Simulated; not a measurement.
# CaGaSnH: response to strain

CaGaSnH is deformed so: equal xy, yz and zx engineering shear strains of -1 %. What stress and forces result, by LAPW, PAW and all-electron datasets made for the crystal?

Program: an electronic-structure code. Level of theory: DFT LDA, scalar-relativistic. These are calculated values, not measurements.

### Step 1. The structure to begin with

Symmetry: P3m1, No. 156, trigonal system. The conventional cell has a = 4.385 Å, b = 4.385 Å, c = 4.968 Å, α = 90.00°, β = 90.00°, γ = 120.00°. Ca (site symmetry 3m) is surrounded by 3 H at 2.54 Å. Ga (site symmetry 3m) has 1 H at 1.73 Å in its first shell of neighbours. Around Sn (site symmetry 3m) lie 3 Ga at 2.67 Å. H (site symmetry 3m) is surrounded by 1 Ga at 1.73 Å and 3 Ca at 2.54 Å.

Structure file:

```
Ca Ga Sn H
1.0
     4.38520    0.00000    0.00000
    -2.19260    3.79769    0.00000
     0.00000    0.00000    4.96790
Ca Ga Sn H
1 1 1 1
Direct
  0.33333 0.66667 0.00000
  0.00000 0.00000 0.61640
  0.66667 0.33333 0.44650
  0.00000 0.00000 0.96400
```

Atoms are numbered in the order of the input: Ca1, Ga2, Sn3, H4.

### Step 2. The deformed structure

Space group P3m1 before, P1 after.

### Step 3. LAPW, all electrons

input.yaml

```yaml
crystal:
  lattice:
    - [4.3851980078, -0.02192599, -0.02192599]
    - [-2.2115874683, 3.8086558704, -0.0080254694]
    - [-0.0248395, -0.0248395, 4.9679]
  atoms:
    - { symbol: Ca, position: [0.3333333333, 0.6666666667, 0.0] }
    - { symbol: Ga, position: [0.0, 0.0, 0.6164] }
    - { symbol: Sn, position: [0.6666666667, 0.3333333333, 0.4465] }
    - { symbol: H, position: [0.0, 0.0, 0.964] }
kpoints:
  mp_grid: { grid: [8, 8, 6] }
  band_path:
    path:
      - [0.0, 0.0, 0.0]
      - [0.0, 0.0, 0.5]
      - [-0.5, 0.5, 0.0]
      - [0.0, 0.0, 0.0]
      - [0.0, -0.5, 0.0]
      - [-0.5, 0.0, 0.5]
      - [0.0, 0.0, 0.0]
      - [-0.5, 0.0, 0.0]
      - [0.0, -0.5, 0.5]
    npoints: 5
scf:
  occupations: { method: fermi_dirac, width: 0.02 }
hamiltonian:
  xc: lda
  pseudopotentials: { kind: all_electron, lapw: { basis_error: 0.0005 } }
output:
  forces: true
  stress: true
  eigenvalues: true
```

Command:

```bash
$ dft run input.yaml --threads 1 --pin off --max-ram 4096MiB --backend cpu --events-out ev --progress --plain --runs-dir out
```

Log, cut to the lines that bear on the results:

```text
[...]
Pseudopotentials: kind: all_electron
Pseudopotential: Ca, LAPW, valence charge 18, Koelling and Harmon's equation, gaussian nucleus
Pseudopotential: Ga, LAPW, valence charge 21, Koelling and Harmon's equation, gaussian nucleus
Pseudopotential: Sn, LAPW, valence charge 32, Koelling and Harmon's equation, gaussian nucleus
Pseudopotential: H, LAPW, valence charge 1, Koelling and Harmon's equation, gaussian nucleus
Functional definition: SPW92
[...]
Crystal: 4 atoms, lattice volume = 82.727 Å³
Basis set: ecut = 401.6362339145515 eV, 1503 PW (Γ), exchange–correlation at level 2
Bands: 44, of which v1, the nominal top of the filled ones, is band 36 counted from 1 (35 counted from 0)
Symmetry: 1 space group operations
Space group: P1 (ITA 1), of the structure as read, at distance tolerance 4.4e-5 Å
k-points: 196 of 384 (time reversal used)
[...]
SCF iter   1: F=—  HF=-239256.873842 eV  |F-HF|=—  |Δ(HF+E_count)|=         —  Δρ=3.01e-2  dr2=8.67e-1  ethr=1.20e-3  ⟨swp⟩=2.0  Hψ=51255  notcnv=0
[...]
the basis was enlarged: its passes take 167.4 KiB over the memory plan, 1 of 1 planned eigensolver slots
[...]
SCF iter   9: F=-239256.508530 eV  HF=-239256.508530 eV  |F-HF|=8.27e-9  |Δ(HF+E_count)|=   1.10e-7  Δρ=3.54e-6  dr2=1.51e-8  ethr=2.49e-10  ⟨swp⟩=3.0  Hψ=25092  notcnv=0
[...]
NSCF: frozen V_eff on 41 k-points
SCF converged after 9 iterations
Free energy (F): -239256.508530 eV
[...]
E sigma→0 (E₀):  -239256.508481 eV
Entropy (-TS):   -0.000099 eV (-0.025 meV/atom)
Fermi energy:    10.025696 eV
[...]
--- Forces (eV/Å), atoms counted from 1 ---
  atom   1  Ca     0.00351069     0.00501757    -0.05292288
  atom   2  Ga    -0.00490245     0.02534295    -0.00487515
  atom   3  Sn    -0.00383167    -0.04352166     0.11877593
  atom   4  H      0.00522575     0.01316101    -0.06098936
[...]
--- Stress (GPa, compression-positive) ---
       -4.494002       0.289785       0.187332
        0.289785      -4.288023       0.285480
        0.187332       0.285480      -3.716617
  P = ⅓ Tr σ = -4.1662 GPa (-41.662 kbar)
--- Band table (eV; the first three rows and the last of 196) ---
[...]
```

Wall time 9.5 min (1 thread of Arm Neoverse V2, shared host); peak memory 1.8 GiB.

Result: pressure -4.17 GPa; gap 0.10 eV; largest force 0.127 eV/Å.

### Step 4. Frozen-core PAW

input.yaml

```yaml
crystal:
  lattice:
    - [4.3851980078, -0.02192599, -0.02192599]
    - [-2.2115874683, 3.8086558704, -0.0080254694]
    - [-0.0248395, -0.0248395, 4.9679]
  atoms:
    - { symbol: Ca, position: [0.3333333333, 0.6666666667, 0.0] }
    - { symbol: Ga, position: [0.0, 0.0, 0.6164] }
    - { symbol: Sn, position: [0.6666666667, 0.3333333333, 0.4465] }
    - { symbol: H, position: [0.0, 0.0, 0.964] }
kpoints:
  mp_grid: { grid: [8, 8, 6] }
scf:
  occupations: { method: fermi_dirac, width: 0.02 }
hamiltonian:
  xc: lda
  pseudopotentials: { kind: paw }
output:
  forces: true
  stress: true
  eigenvalues: true
  efg: { contact_densities: true }
  write_density: true
  write_potential: true
  elf: true
  volumetric_format: npy
```

Command:

```bash
$ dft run input.yaml --threads 1 --pin off --max-ram 4096MiB --backend cpu --events-out ev --progress --plain --runs-dir out
```

Log, cut to the lines that bear on the results:

```text
Sn: output.efg is read without spin–orbit coupling, which moves field gradients at and beside such atoms by some per cent and up to a factor of two; PAW files take it under magnetization.noncollinear and magnetization.spin_orbit
[...]
Pseudopotentials: kind: paw
Pseudopotential: Ca, paw, valence charge 10, recommended cutoff 420 eV (normal)
Pseudopotential: Ga, paw, valence charge 13, recommended cutoff 420 eV (normal)
Pseudopotential: Sn, paw, valence charge 14, recommended cutoff 420 eV (normal)
Pseudopotential: H, paw, valence charge 1, recommended cutoff 420 eV (normal)
[... 1 set-up line as earlier in the session ...]
[...]
Crystal: 4 atoms, lattice volume = 82.727 Å³
Basis set: ecut = 420 eV, 1619 PW (Γ)
Bands: 23, of which v1, the nominal top of the filled ones, is band 19 counted from 1 (18 counted from 0)
[... 1 set-up line as earlier in the session ...]
[...]
--- Stress (GPa, compression-positive) ---
       -4.499364       0.289967       0.187530
        0.289967      -4.293424       0.285708
        0.187530       0.285708      -3.720456
  P = ⅓ Tr σ = -4.1711 GPa (-41.711 kbar)
--- PAW observables at the nuclei: V_zz in 10²¹ V/m², potentials from the cell's mean, atoms counted from 1 ---
  atom   1  Ca V_zz =    +0.895016   η = 0.1537   by run symmetry: allowed
            electrostatic potential = -2214.277775 V   contact ρ = 40967.420349 e/Å³
  atom   2  Ga V_zz =    +2.921636   η = 0.1291   by run symmetry: allowed
            electrostatic potential = -4131.122535 V   contact ρ = 186474.769952 e/Å³
  atom   3  Sn V_zz =    -7.944104   η = 0.1110   by run symmetry: allowed
            electrostatic potential = -8170.921710 V   contact ρ = 1231442.408962 e/Å³
  atom   4  H  V_zz =    +0.412643   η = 0.0044   by run symmetry: allowed
            electrostatic potential = -42.507650 V   contact ρ = 2.537229 e/Å³
--- Band table (eV; the first three rows and the last of 196) ---
[... band rows left out ...]
[...]
```

It took 50 s on 1 thread of Arm Neoverse V2, shared host; peak memory 0.57 GiB.

This run gives: pressure -4.17 GPa; gap on the k mesh 0.10 eV; largest force 0.127 eV/Å; Vzz Ca1 0.90 (η = 0.15), Ga2 2.92 (η = 0.13), Sn3 -7.94 (η = 0.11), H4 0.41 (η = 0.00) (10²¹ V/m²).

Density in a lattice plane of the grid's cell (edges 4.39 and 4.97 Å, at 0.000 of the third edge), which holds Ga and H.

Values in e/Å³, 12 rows by 10 columns:
```
 1.18  0.51  0.16  0.07  0.06  0.07  0.06  0.07  0.16  0.52
 0.55  0.38  0.18  0.09  0.06  0.06  0.06  0.09  0.18  0.38
 1.71  0.79  0.27  0.13  0.08  0.07  0.08  0.12  0.26  0.76
26.56  4.74  0.48  0.19  0.13  0.12  0.13  0.18  0.47  4.61
37.36  6.09  0.53  0.23  0.17  0.17  0.17  0.23  0.53  6.21
 3.16  1.07  0.34  0.21  0.20  0.20  0.20  0.21  0.35  1.11
 0.34  0.26  0.18  0.17  0.19  0.22  0.19  0.17  0.18  0.26
 0.09  0.10  0.10  0.12  0.16  0.18  0.15  0.12  0.10  0.10
 0.04  0.05  0.06  0.08  0.11  0.13  0.11  0.08  0.06  0.05
 0.06  0.07  0.06  0.06  0.08  0.10  0.08  0.06  0.06  0.07
 0.25  0.17  0.09  0.06  0.08  0.09  0.08  0.06  0.08  0.17
 1.18  0.46  0.14  0.07  0.07  0.09  0.08  0.07  0.14  0.45
```
Columns run along the first of these edges and rows up along the second, over one cell in 10 and 12 even steps from the bottom left corner. Atoms in the plane (fractional): Ga at (1.00, 0.62), H at (1.00, 0.96).

ELF in the same plane.

Ten even steps from '0' (0.03) to '9' (1.00):
```
9999841000000000148999
9998641000000000147899
7766432100000001235677
3333332211000112233333
1122233332222233332221
0012223443333344322210
1001234544434445432100
4001234554434455432100
0001234544333445432100
1122345543333345543221
2222344443333344443222
2223344444333444443322
2222233444444444332222
1111123445555543321111
0000112344444443210000
0000001222332221100000
4432100011111100001134
8875310000000000012578
9998520000000000025899
9999730000000000037999
```
Columns run along the first of these edges and rows up along the second, over one cell in 22 and 20 even steps from the bottom left corner. Atoms in the plane (fractional): Ga at (1.00, 0.62), H at (1.00, 0.96).

Both are smooth fields of the valence electrons: close to the nuclei they are not physical.

Outside the cores ELF peaks at 1.00 at H; 0.74 beside Sn, off the lines to its neighbours, 1.6 Å from Sn; 0.62 between the atoms, 1.4 Å from Ga.

### Step 5. All-electron PAW on datasets made for the crystal

Edit input.yaml of step 4 so:

```diff
@@ -16,3 +16,3 @@
   xc: lda
-  pseudopotentials: { kind: paw }
+  pseudopotentials: { kind: all_electron, datasets: crystal }
 output:
@@ -22,5 +22 @@
   efg: { contact_densities: true }
-  write_density: true
-  write_potential: true
-  elf: true
-  volumetric_format: npy
```

Command:

```bash
$ dft run input.yaml --threads 1 --pin off --max-ram 4096MiB --backend cpu --events-out ev --progress --plain --runs-dir out
```

Log, cut to the lines that bear on the results:

```text
[...]
Sn: output.efg is read without spin–orbit coupling, which moves field gradients at and beside such atoms by some per cent and up to a factor of two; PAW files take it under magnetization.noncollinear and magnetization.spin_orbit
[...]
[... 1 set-up line as earlier in the session ...]
Pseudopotential: Ca, paw, valence charge 10, recommended cutoff 360 eV (normal), Koelling and Harmon's equation, gaussian nucleus
Pseudopotential: Ga, paw, valence charge 13, recommended cutoff 360 eV (normal), Koelling and Harmon's equation, gaussian nucleus
Pseudopotential: Sn, paw, valence charge 14, recommended cutoff 360 eV (normal), Koelling and Harmon's equation, gaussian nucleus
Pseudopotential: H, paw, valence charge 1, recommended cutoff 360 eV (normal), Koelling and Harmon's equation, gaussian nucleus
[... 1 set-up line as earlier in the session ...]
[...]
Crystal: 4 atoms, lattice volume = 82.727 Å³
[...]
--- Stress (GPa, compression-positive) ---
       -4.494090       0.289797       0.187310
        0.289797      -4.288088       0.285490
        0.187310       0.285490      -3.716429
  P = ⅓ Tr σ = -4.1662 GPa (-41.662 kbar)
--- PAW observables at the nuclei: V_zz in 10²¹ V/m², potentials from the cell's mean, atoms counted from 1 ---
  atom   1  Ca V_zz =    +0.909420   η = 0.1518   by run symmetry: allowed
            electrostatic potential = -2211.250234 V   contact ρ = 41011.033480 e/Å³
  atom   2  Ga V_zz =    +2.936072   η = 0.1287   by run symmetry: allowed
            electrostatic potential = -4127.707780 V   contact ρ = 186541.347423 e/Å³
  atom   3  Sn V_zz =    -7.894821   η = 0.1125   by run symmetry: allowed
            electrostatic potential = -8166.921193 V   contact ρ = 1231324.959322 e/Å³
  atom   4  H  V_zz =    +0.400081   η = 0.0080   by run symmetry: allowed
            electrostatic potential = -42.520264 V   contact ρ = 2.541855 e/Å³
--- Band table (eV; the first three rows and the last of 196) ---
[... band rows left out ...]
[...]
```

It took 2.4 min on 1 thread of Arm Neoverse V2, shared host; peak memory 2.1 GiB.

This run gives: pressure -4.17 GPa; gap on the k mesh 0.10 eV; largest force 0.127 eV/Å; Vzz Ca1 0.91 (η = 0.15), Ga2 2.94 (η = 0.13), Sn3 -7.89 (η = 0.11), H4 0.40 (η = 0.01) (10²¹ V/m²).

### Step 6. Side by side

Stress (GPa, compression positive):

```
          method     xx     yy     zz    yz    xz    xy
            LAPW  -4.49  -4.29  -3.72  0.29  0.19  0.29
             PAW  -4.50  -4.29  -3.72  0.29  0.19  0.29
crystal datasets  -4.49  -4.29  -3.72  0.29  0.19  0.29
```

Forces (eV/Å):

```
atom  LAPW x  LAPW y  LAPW z   PAW x   PAW y   PAW z  crystal datasets x  crystal datasets y  crystal datasets z
 Ca1   0.004   0.005  -0.053   0.003   0.005  -0.052               0.004               0.005              -0.053
 Ga2  -0.005   0.025  -0.005  -0.005   0.025  -0.005              -0.005               0.025              -0.005
 Sn3  -0.004  -0.044   0.119  -0.004  -0.044   0.119              -0.004              -0.044               0.119
  H4   0.005   0.013  -0.061   0.005   0.013  -0.063               0.005               0.013              -0.061
```

```
          method  pressure (GPa)  gap on the k mesh (eV)  largest force (eV/Å)  Vzz Ca1 (10²¹ V/m²)  Vzz Ga2 (10²¹ V/m²)  Vzz Sn3 (10²¹ V/m²)  SCF cycles, by the record's count
            LAPW           -4.17                    0.10                 0.127                    –                    –                    –                                  9
             PAW           -4.17                    0.10                 0.127                 0.90                 2.92                -7.94                                  7
crystal datasets           -4.17                    0.10                 0.127                 0.91                 2.94                -7.89                                  9
```

### Step 7. Outcome

```
                                 quantity                                              value
                                 pressure  LAPW -4.17, PAW -4.17, crystal datasets -4.17 GPa
largest shear or deviatoric stress (LAPW)                                           0.45 GPa
```

What this shows: The largest part of the stress beyond the pressure is 0.45 GPa in size, in the zz component; the atoms are carried along and not relaxed. No run of the undeformed cell stands beside it, so pressure and stress hold what the given cell had before the change, as far as its symmetry allows. PAW: stress within 0.01 GPa of LAPW, forces within 2 meV/Å. Crystal datasets: stress within 0.01 GPa of LAPW, forces within 1 meV/Å.
